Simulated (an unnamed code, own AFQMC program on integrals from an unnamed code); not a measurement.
# InH2+ (singlet): AFQMC on the coupled-cluster ladder at scale of all distances = 2.422, def2-TZVP

Aim: compute InH2+ (singlet) with auxiliary-field quantum Monte Carlo on the same integrals as coupled cluster, and set the energies side by side.

Program: unnamed code, Gaussian basis, and an in-house AFQMC program on its integrals; all values are calculated. Level of theory: def2-TZVP, frozen cores. These are calculated values, not measurements.

To be run: Full CI; PBE (unrestricted); r2SCAN (unrestricted); PBE0 (unrestricted); B3LYP (unrestricted); wB97M-V (unrestricted); B2PLYP (unrestricted); CCSD(T) on RHF; Full CI; CCSDT(Q) on RHF; Phaseless AFQMC, single-determinant trial on RHF; UHF; CCSD(T) on UHF; Full CI; CCSDT(Q) on UHF; Phaseless AFQMC, CISD trial on UHF; Phaseless AFQMC, single-determinant trial on UHF.

4 further runs of the same task are left out: 4 that didn't finish.

### 1 What is computed

The geometry derives from a PBE0/def2-TZVP stationary point (not a proven minimum). All distances are scaled together. No spin-orbit coupling is included. Elements past krypton take def2 core potentials.

3 atoms, charge 1, spin multiplicity 1.

Atoms are counted from 1 here; the program's logs count them from 0.

No contacts short enough for the rule that draws bonds.

### 2 Full CI

in.yaml reads:

```yaml
crystal:
  periodic: [false, false, false]
  atoms:
    - {symbol: In, position_ang: [0.000000, 0.000000, 0.000000]}
    - {symbol: H, position_ang: [0.000000, 0.000000, -4.033599]}
    - {symbol: H, position_ang: [0.000000, 0.000000, 4.033599]}
basis:
  gaussian: {orbitals: def2-TZVP}
total_charge: 1
correlation: {method: fci, electrons: outside_noble_gas}
```

Started as:

```console
$ dft run in.yaml --threads 1 --pin off --events-out ev --progress --plain --max-ram 1843MiB
```

Standard output (excerpt; [...] marks lines left out):

```text
Functional definition: HF
  name "HF"
  cite "Fock, Z. Phys. 61, 126 (1930) doi:10.1007/BF01340294"
  parent pbe
[...]
970 factors; integrals over basis functions are off by at most 2.1e-7 eV
[...]
mean field -5164.13481254 eV, -189.7784539844 hartree, gradient 9.5e-6 eV, S^2 0.000000; 3 other end points of the search recorded, 0 dependent functions left out; unrestricted orbitals would lower it
determinant -5164.13481254 eV, -189.7784539844 hartree, with singles and doubles -5169.88104743 eV, -189.9896242217 hartree
determinant -5163.74406616 eV, -189.7640943200 hartree, with singles and doubles -5170.08728483 eV, -189.9972033065 hartree
determinant -5164.13481254 eV, -189.7784539844 hartree, with singles and doubles -5171.54402407 eV, -190.0507374860 hartree
determinant -5163.74406616 eV, -189.7640943200 hartree, with singles and doubles -5171.55702281 eV, -190.0512151811 hartree
[...]
unrestricted determinant -5170.66210986 eV, -190.0183277367 hartree, S^2 1.0001
9 core orbitals not correlated: weight in the atoms' cores, before any rotation towards them, 1.000 or more for the frozen orbitals, at most 0.000 for the correlated occupied ones
reference -5164.13481254 eV, -189.7784539844 hartree; 2, 2 occupied and 51, 51 virtual orbitals, 970 factors
state -5171.56149625 eV, -190.0513795771 hartree
9 core orbitals not correlated: weight in the atoms' cores, before any rotation towards them, 1.000 or more for the frozen orbitals, at most 0.000 for the correlated occupied ones
state -5171.56179208 eV, -190.0513904486 hartree
Total energy: -5171.56179208 eV, -190.0513904486 hartree
```

It took 7 s on 1 thread of Arm Neoverse V1, shared host; peak memory 0.27 GiB.

From the report: 247,528 determinants, symmetry Ag.

### 3 PBE (unrestricted)

in.yaml, as its differences from that of step 2:

```diff
@@ -9,2 +9,4 @@
 total_charge: 1
-correlation: {method: fci, electrons: outside_noble_gas}
+magnetization: {spin_polarized: true, initial_magnetization: 0}
+hamiltonian: {xc: {name: PBE}}
+output: {orbitals: {seedname: orbitals}}
```

Launched as before.

Standard output:

```text
Functional definition: PBE
  name "PBE"
  cite "Perdew, Burke & Ernzerhof, Phys. Rev. Lett. 77, 3865 (1996) doi:10.1103/PhysRevLett.77.3865"
  parent pbe
  parameter kappa = 0.804
  parameter beta = 0.06672455060314922
  exchange = pbe_x(kappa = kappa, mu = beta*pi^2/3)
  correlation = pbe_c(beta = beta)
476 factors; their error is unknown
mean field evaluation 1: about -5192.8025 eV, gradient 2.8e0 eV
mean field evaluation 2: about -5192.8456 eV, gradient 1.9e0 eV
mean field evaluation 4: about -5185.4385 eV, gradient 1.8e1 eV
mean field evaluation 8: about -5192.9356 eV, gradient 2.2e-1 eV
mean field evaluation 16: about -5194.7434 eV, gradient 2.4e0 eV
mean field evaluation 32: about -5195.0307 eV, gradient 1.6e-3 eV
mean field evaluation 64: about -5195.0236 eV, gradient 5.9e-1 eV
mean field -5195.03072737 eV, -190.9138579126 hartree, gradient 6.1e-5 eV, S^2 0.999709; 8 other end points of the search recorded, 0 dependent functions left out
reference -5195.03077767 eV, -190.9138597609 hartree; 11, 11 occupied and 51, 51 virtual orbitals, 476 factors
Total energy: -5195.03077767 eV, -190.9138597609 hartree
```

Wall time 4.8 s (1 thread of Arm Neoverse V1, shared host); peak memory 0.27 GiB.

From the report: ⟨S²⟩ of the determinant 1.000 (pure singlet: 0.00). The determinant is far from a pure spin state, so its energy mixes those of several spin states (harmless only where they are near-degenerate, as at dissociation).

### 4 r2SCAN (unrestricted)

in.yaml, as its differences from that of step 3:

```diff
@@ -10,3 +10,2 @@
 magnetization: {spin_polarized: true, initial_magnetization: 0}
-hamiltonian: {xc: {name: PBE}}
-output: {orbitals: {seedname: orbitals}}
+hamiltonian: {xc: {name: r2SCAN}}
```

Launched as before.

Standard output:

```text
Functional definition: r2SCAN
  name "r2SCAN"
  cite "Furness, Kaplan, Ning, Perdew & Sun, J. Phys. Chem. Lett. 11, 8208 (2020) doi:10.1021/acs.jpclett.0c02405"
  cite "Furness, Kaplan, Ning, Perdew & Sun, J. Phys. Chem. Lett. 11, 9248 (2020) doi:10.1021/acs.jpclett.0c03077"
  parent r2scan
  parameter k0 = 0.174
  parameter k1 = 0.065
  parameter a1 = 4.9479
  exchange = r2scan_x(k0 = k0, k1 = k1, a1 = a1)
  correlation = r2scan_c
476 factors; their error is unknown
mean field evaluation 1: about -5194.0954 eV, gradient 3.2e0 eV
mean field evaluation 2: about -5194.1611 eV, gradient 2.2e0 eV
mean field evaluation 4: about -5190.4187 eV, gradient 1.6e1 eV
mean field evaluation 8: about -5194.1863 eV, gradient 5.9e-2 eV
mean field evaluation 16: about -5196.2190 eV, gradient 2.7e0 eV
mean field evaluation 32: about -5194.0229 eV, gradient 5.1e-1 eV
mean field -5196.65173796 eV, -190.9734289528 hartree, gradient 4.6e-5 eV, S^2 1.000178; 7 other end points of the search recorded, 0 dependent functions left out
reference -5196.65175830 eV, -190.9734297003 hartree; 11, 11 occupied and 51, 51 virtual orbitals, 476 factors
Total energy: -5196.65175830 eV, -190.9734297003 hartree
```

Run time: 12 s. Hardware: 1 thread of Arm Neoverse V1, shared host; peak memory 0.27 GiB.

From the report: ⟨S²⟩ of the determinant 1.000 (pure singlet: 0.00). The determinant is far from a pure spin state, so its energy mixes those of several spin states (harmless only where they are near-degenerate, as at dissociation).

### 5 PBE0 (unrestricted)

in.yaml, as its differences from that of step 4:

```diff
@@ -10,2 +10,3 @@
 magnetization: {spin_polarized: true, initial_magnetization: 0}
-hamiltonian: {xc: {name: r2SCAN}}
+hamiltonian: {xc: {name: PBE0}}
+output: {orbitals: {seedname: orbitals}}
```

Launched as before.

Standard output:

```text
Functional definition: PBE0
  name "PBE0"
  cite "Adamo & Barone, J. Chem. Phys. 110, 6158 (1999) doi:10.1063/1.478522"
  cite "Perdew, Burke & Ernzerhof, Phys. Rev. Lett. 77, 3865 (1996) doi:10.1103/PhysRevLett.77.3865"
  parent pbe
  parameter a = 0.25
  parameter kappa = 0.804
  parameter beta = 0.06672455060314922
  exchange = (1 - a)*pbe_x(kappa = kappa, mu = beta*pi^2/3) + a*exact_x
  correlation = pbe_c(beta = beta)
569 factors; their error is unknown
mean field evaluation 1: about -5191.6615 eV, gradient 2.8e0 eV
mean field evaluation 2: about -5191.7476 eV, gradient 1.5e0 eV
mean field evaluation 4: about -5191.7511 eV, gradient 7.8e-1 eV
mean field evaluation 8: about -5191.8167 eV, gradient 1.3e-2 eV
mean field evaluation 16: about -5191.8167 eV, gradient 2.5e-7 eV
mean field evaluation 32: about -5191.6615 eV, gradient 2.8e0 eV
mean field -5194.96238017 eV, -190.9113461994 hartree, gradient 1.4e-5 eV, S^2 0.999927; 3 other end points of the search recorded, 0 dependent functions left out
reference -5194.96241678 eV, -190.9113475445 hartree; 11, 11 occupied and 51, 51 virtual orbitals, 569 factors
Total energy: -5194.96241678 eV, -190.9113475445 hartree
```

Wall time 3 s (1 thread of Arm Neoverse V1, shared host); peak memory 0.27 GiB.

From the report: ⟨S²⟩ of the determinant 1.000 (pure singlet: 0.00). The determinant is far from a pure spin state, so its energy mixes those of several spin states (harmless only where they are near-degenerate, as at dissociation).

### 6 B3LYP (unrestricted)

in.yaml, as its differences from that of step 5:

```diff
@@ -10,3 +10,2 @@
 magnetization: {spin_polarized: true, initial_magnetization: 0}
-hamiltonian: {xc: {name: PBE0}}
-output: {orbitals: {seedname: orbitals}}
+hamiltonian: {xc: {name: B3LYP}}
```

The command is unchanged.

Standard output (excerpt; [...] marks lines left out):

```text
Functional definition: B3LYP
  name "B3LYP"
  cite "Stephens, Devlin, Chabalowski & Frisch, J. Phys. Chem. 98, 11623 (1994) doi:10.1021/j100096a001"
  cite "Becke, Phys. Rev. A 38, 3098 (1988) doi:10.1103/PhysRevA.38.3098"
  cite "Lee, Yang & Parr, Phys. Rev. B 37, 785 (1988) doi:10.1103/PhysRevB.37.785"
  cite "Vosko, Wilk & Nusair, Can. J. Phys. 58, 1200 (1980) doi:10.1139/p80-159"
[...]
553 factors; their error is unknown
[...]
mean field -5196.97080205 eV, -190.9851543421 hartree, gradient 3.7e-5 eV, S^2 0.999883; 5 other end points of the search recorded, 0 dependent functions left out
reference -5196.97107617 eV, -190.9851644156 hartree; 11, 11 occupied and 51, 51 virtual orbitals, 553 factors
Total energy: -5196.97107617 eV, -190.9851644156 hartree
```

It took 3.8 s on 1 thread of Arm Neoverse V1, shared host; peak memory 0.27 GiB.

From the report: ⟨S²⟩ of the determinant 1.000 (pure singlet: 0.00). The determinant is far from a pure spin state, so its energy mixes those of several spin states (harmless only where they are near-degenerate, as at dissociation).

### 7 wB97M-V (unrestricted)

in.yaml, as its differences from that of step 6:

```diff
@@ -10,2 +10,3 @@
 magnetization: {spin_polarized: true, initial_magnetization: 0}
-hamiltonian: {xc: {name: B3LYP}}
+hamiltonian: {xc: {name: wB97M-V}}
+output: {orbitals: {seedname: orbitals}}
```

The command is unchanged.

Standard output (excerpt; [...] marks lines left out):

```text
Functional definition: wB97M-V
  name "wB97M-V"
  cite "Mardirossian & Head-Gordon, J. Chem. Phys. 144, 214110 (2016) doi:10.1063/1.4952647"
  cite "Becke, J. Chem. Phys. 107, 8554 (1997) doi:10.1063/1.475007"
  cite "Vydrov & Van Voorhis, J. Chem. Phys. 133, 244103 (2010) doi:10.1063/1.3521275"
  # Of w^i u^j: cxij and so on, Table III.
[...]
  gx(w, u) = 1 - cx + cx01*u + cx10*w
  gss(w, u) = css00 + css04*u^4 + css10*w + css20*w^2 + css43*w^4*u^3
  gos(w, u) = cos00 + cos10*w + (cos20 + cos21*u)*w^2 + (cos60 + cos61*u)*w^6
[...]
      + integral(e_c_pw_mod_opposite_spin*gos(b97_w_opposite, b97_u_opposite)) + vv10(b, c)
512 factors; their error is unknown
129 factors; integrals over basis functions are off by at most 7.5e-5 eV
[...]
mean field -5193.18107359 eV, -190.8458843899 hartree, gradient 3.4e-6 eV, S^2 0.999977; 3 other end points of the search recorded, 0 dependent functions left out
reference -5193.18112779 eV, -190.8458863816 hartree; 11, 11 occupied and 51, 51 virtual orbitals, 512 factors
Total energy: -5193.18112779 eV, -190.8458863816 hartree
```

Wall time 11 s (1 thread of Arm Neoverse V1, shared host); peak memory 0.27 GiB.

From the report: ⟨S²⟩ of the determinant 1.000 (pure singlet: 0.00). The determinant is far from a pure spin state, so its energy mixes those of several spin states (harmless only where they are near-degenerate, as at dissociation).

### 8 B2PLYP (unrestricted)

in.yaml, as its differences from that of step 7:

```diff
@@ -10,3 +10,3 @@
 magnetization: {spin_polarized: true, initial_magnetization: 0}
-hamiltonian: {xc: {name: wB97M-V}}
-output: {orbitals: {seedname: orbitals}}
+hamiltonian: {xc: {name: B2PLYP}}
+correlation: {electrons: outside_noble_gas}
```

The command is unchanged.

Standard output (excerpt; [...] marks lines left out):

```text
Functional definition: B2PLYP
  name "B2PLYP"
  cite "Grimme, J. Chem. Phys. 124, 034108 (2006) doi:10.1063/1.2148954"
  cite "Becke, Phys. Rev. A 38, 3098 (1988) doi:10.1103/PhysRevA.38.3098"
  cite "Lee, Yang & Parr, Phys. Rev. B 37, 785 (1988) doi:10.1103/PhysRevB.37.785"
[...]
587 factors; integrals over basis functions are off by at most 2.4e-4 eV
[...]
mean field -5187.06728500 eV, -190.6212068033 hartree, gradient 5.9e-6 eV, S^2 1.000049; 3 other end points of the search recorded, 0 dependent functions left out
9 core orbitals not correlated: weight in the atoms' cores, before any rotation towards them, 1.000 or more for the frozen orbitals, at most 0.000 for the correlated occupied ones
reference -5187.06745698 eV, -190.6212131232 hartree; 2, 2 occupied and 51, 51 virtual orbitals, 587 factors
second order -0.82165117 eV of doubles, -0.00000000 eV of singles
Total energy: -5187.28930279 eV, -190.6293658066 hartree
```

Run time: 3.4 s. Hardware: 1 thread of Arm Neoverse V1, shared host; peak memory 0.27 GiB.

From the report: ⟨S²⟩ of the determinant 1.000 (pure singlet: 0.00). The determinant is far from a pure spin state, so its energy mixes those of several spin states (harmless only where they are near-degenerate, as at dissociation).

### 9 CCSD(T) on RHF

in.yaml, as its differences from that of step 8:

```diff
@@ -9,4 +9,3 @@
 total_charge: 1
-magnetization: {spin_polarized: true, initial_magnetization: 0}
-hamiltonian: {xc: {name: B2PLYP}}
-correlation: {electrons: outside_noble_gas}
+magnetization: {spin_polarized: false}
+correlation: {method: ccsd_t, electrons: outside_noble_gas, hamiltonian_folder: ham}
```

The command is unchanged.

Standard output (excerpt; [...] marks lines left out):

```text
Functional definition: HF
  name "HF"
  cite "Fock, Z. Phys. 61, 126 (1930) doi:10.1007/BF01340294"
  parent pbe
[...]
587 factors; integrals over basis functions are off by at most 2.4e-4 eV
[...]
mean field -5164.13481329 eV, -189.7784540121 hartree, gradient 1.0e-5 eV, S^2 0.000000; 3 other end points of the search recorded, 0 dependent functions left out; unrestricted orbitals would lower it
determinant -5164.13481329 eV, -189.7784540121 hartree, with singles and doubles -5169.88104374 eV, -189.9896240862 hartree
determinant -5163.74406439 eV, -189.7640942550 hartree, with singles and doubles -5170.08728209 eV, -189.9972032057 hartree
determinant -5164.13481329 eV, -189.7784540121 hartree, with singles and doubles -5171.54401557 eV, -190.0507371739 hartree
determinant -5163.74406439 eV, -189.7640942550 hartree, with singles and doubles -5171.55700968 eV, -190.0512146984 hartree
[...]
unrestricted determinant -5170.66210796 eV, -190.0183276668 hartree, S^2 1.0001
9 core orbitals not correlated: weight in the atoms' cores, before any rotation towards them, 1.000 or more for the frozen orbitals, at most 0.000 for the correlated occupied ones
reference -5164.13481329 eV, -189.7784540121 hartree; 2, 2 occupied and 51, 51 virtual orbitals, 587 factors
second order -8.97124542 eV of doubles, -0.00000000 eV of singles
cycle   1  -2.85766907 eV  change    -1.2e0 eV  update   1.7e-1
[...]
cycle  24  -7.40921291 eV  change   -3.7e-7 eV  update   5.6e-8
perturbative correction -0.08936044 eV, -0.0032839357 hartree
WARN: these amplitudes may be one of several solutions (largest doubles amplitude 1.05, level shift 14.93 eV)
Total energy: -5171.63338665 eV, -190.0540215002 hartree
```

It took 3.2 s on 1 thread of Arm Neoverse V1, shared host; peak memory 0.27 GiB.

From the report: correlation -7.4986 eV; T1 0.141; largest double amplitude 1.05. The report flags that the cluster equations may have other roots.

This run also writes the integrals to the folder ham.

### 10 Full CI

in.yaml reads:

```yaml
hamiltonian:
  integrals:
    folder: ../ham
correlation: {method: fci}
```

Launched as before.

Standard output:

```text
Functional definition: HF
  name "HF"
  cite "Fock, Z. Phys. 61, 126 (1930) doi:10.1007/BF01340294"
  parent pbe
  exchange = exact_x
  correlation = 0
reference -5164.13481329 eV, -189.7784540121 hartree; 2, 2 occupied and 51, 51 virtual orbitals, 587 factors
state -5171.56149271 eV, -190.0513794467 hartree
Total energy: -5171.56149271 eV, -190.0513794467 hartree
```

Wall time 2.2 s (1 thread of Arm Neoverse V1, shared host); peak memory 0.27 GiB.

From the report: 247,528 determinants.

### 11 CCSDT(Q) on RHF

in.yaml reads:

```yaml
crystal:
  periodic: [false, false, false]
  atoms:
    - {symbol: In, position_ang: [0.000000, 0.000000, 0.000000]}
    - {symbol: H, position_ang: [0.000000, 0.000000, -4.033599]}
    - {symbol: H, position_ang: [0.000000, 0.000000, 4.033599]}
basis:
  gaussian: {orbitals: def2-TZVP}
total_charge: 1
magnetization: {spin_polarized: false}
correlation: {method: ccsdt_q, electrons: outside_noble_gas}
```

The command is unchanged.

Standard output (excerpt; [...] marks lines left out):

```text
Functional definition: HF
  name "HF"
  cite "Fock, Z. Phys. 61, 126 (1930) doi:10.1007/BF01340294"
  parent pbe
[...]
970 factors; integrals over basis functions are off by at most 2.1e-7 eV
[...]
mean field -5164.13481254 eV, -189.7784539844 hartree, gradient 9.5e-6 eV, S^2 0.000000; 3 other end points of the search recorded, 0 dependent functions left out; unrestricted orbitals would lower it
determinant -5164.13481254 eV, -189.7784539844 hartree, with singles and doubles -5169.88104743 eV, -189.9896242217 hartree
determinant -5163.74406616 eV, -189.7640943200 hartree, with singles and doubles -5170.08728483 eV, -189.9972033066 hartree
determinant -5164.13481254 eV, -189.7784539844 hartree, with singles and doubles -5171.54402394 eV, -190.0507374812 hartree
determinant -5163.74406616 eV, -189.7640943200 hartree, with singles and doubles -5171.55702151 eV, -190.0512151333 hartree
[...]
unrestricted determinant -5170.66210986 eV, -190.0183277367 hartree, S^2 1.0001
9 core orbitals not correlated: weight in the atoms' cores, before any rotation towards them, 1.000 or more for the frozen orbitals, at most 0.000 for the correlated occupied ones
reference -5164.13481254 eV, -189.7784539844 hartree; 2, 2 occupied and 51, 51 virtual orbitals, 970 factors
second order -8.97129026 eV of doubles, -0.00000000 eV of singles
cycle   1  -2.85767522 eV  change    -1.2e0 eV  update   1.7e-1
[...]
cycle  26  -7.42665403 eV  change    7.6e-8 eV  update   1.9e-8
perturbative correction 0.00046636 eV, 0.0000171382 hartree
WARN: these amplitudes may be one of several solutions (largest doubles amplitude 1.05, level shift 14.93 eV)
Total energy: -5171.56100021 eV, -190.0513613478 hartree
```

Wall time 11 s (1 thread of Arm Neoverse V1, shared host); peak memory 0.27 GiB.

From the report: correlation -7.4262 eV; T1 0.142; largest double amplitude 1.05. The report flags that the cluster equations may have other roots.

### 12 Phaseless AFQMC, single-determinant trial on RHF

It reads the integrals that the CCSD(T) run on this determinant wrote.

Started as:

```console
$ afqmc ham --method phaseless --trial hf --walkers 120 --populations 1 --least-time 40 --time-step 0.005 --steps-per-block 20 --equilibration-blocks 160 --max-blocks 600 --target-error 0.00144 --factor-cut 1e-05 --seed 5706 --taylor-order 6
```

Standard output:

```text
orbitals 53  electrons 2 2  factors 394 of 587
reference energy -189.77845401 Eh
CCSD correlation -0.27228347 Eh in 16 cycles, weight of the determinant in the CISD state 0.4233
energy of the start -189.778454 Eh
 block  time / (1/Eh)  mean weight  energy / Eh
     1     0.100  1.0011  -189.791019
     2     0.200  1.0007  -189.800852
     3     0.300  0.9996  -189.806796
     4     0.400  1.0003  -189.814526
     5     0.500  1.0011  -189.824442
     6     0.600  1.0007  -189.831943
     7     0.700  1.0008  -189.842225
     8     0.800  1.0004  -189.844803
     9     0.900  0.9998  -189.852159
    10     1.000  0.9995  -189.847369
    20     2.000  1.0000  -189.911551
    39     3.900  0.9997  -189.922867
    58     5.800  0.9990  -189.971959
    77     7.700  1.0005  -189.896531
    96     9.600  0.9999  -189.924008
   115    11.500  1.0001  -189.982103
   134    13.400  1.0007  -189.895074
   153    15.300  1.0005  -189.936745
   172    17.200  0.9990  -189.915012
   191    19.100  0.9996  -189.954017
   210    21.000  1.0012  -189.956596
   229    22.900  0.9992  -189.934572
   248    24.800  1.0000  -189.960448
   267    26.700  0.9996  -189.897924
   286    28.600  1.0025  -189.987567
   305    30.500  1.0008  -189.979313
   324    32.400  0.9990  -189.904292
   343    34.300  0.9999  -189.877902
   362    36.200  1.0009  -189.946972
   381    38.100  1.0007  -189.952203
   400    40.000  1.0016  -189.985040
   419    41.900  0.9995  -189.929880
   438    43.800  1.0003  -189.981445
   457    45.700  0.9992  -189.915445
   476    47.600  0.9977  -189.932911
   495    49.500  1.0019  -189.968060
   514    51.400  0.9998  -189.908638
   533    53.300  0.9990  -189.952079
   552    55.200  0.9995  -189.883814
   571    57.100  1.0000  -189.903651
   590    59.000  0.9996  -189.921718
   609    60.900  0.9989  -189.973126
   628    62.800  0.9995  -189.905558
   647    64.700  0.9985  -189.937988
   666    66.600  0.9997  -189.923776
   685    68.500  0.9991  -189.916046
   704    70.400  1.0009  -189.894845
   723    72.300  1.0013  -189.944320
   742    74.200  0.9993  -189.908812
blocks merged  error / Eh  count
     1  0.001967  600
     2  0.002512  300
     4  0.003276  150
     8  0.004147  75
    16  0.004948  37
    32  0.005448  18
    64  0.003540  9
energy -189.937285 +/- 0.005448 Eh
```

Energy -5168.4568 ± 0.1482 eV. The run doesn't count as converged. Caveats: constraint bias not in the error; error above the target; other roots.

[end of part 1 of 2]
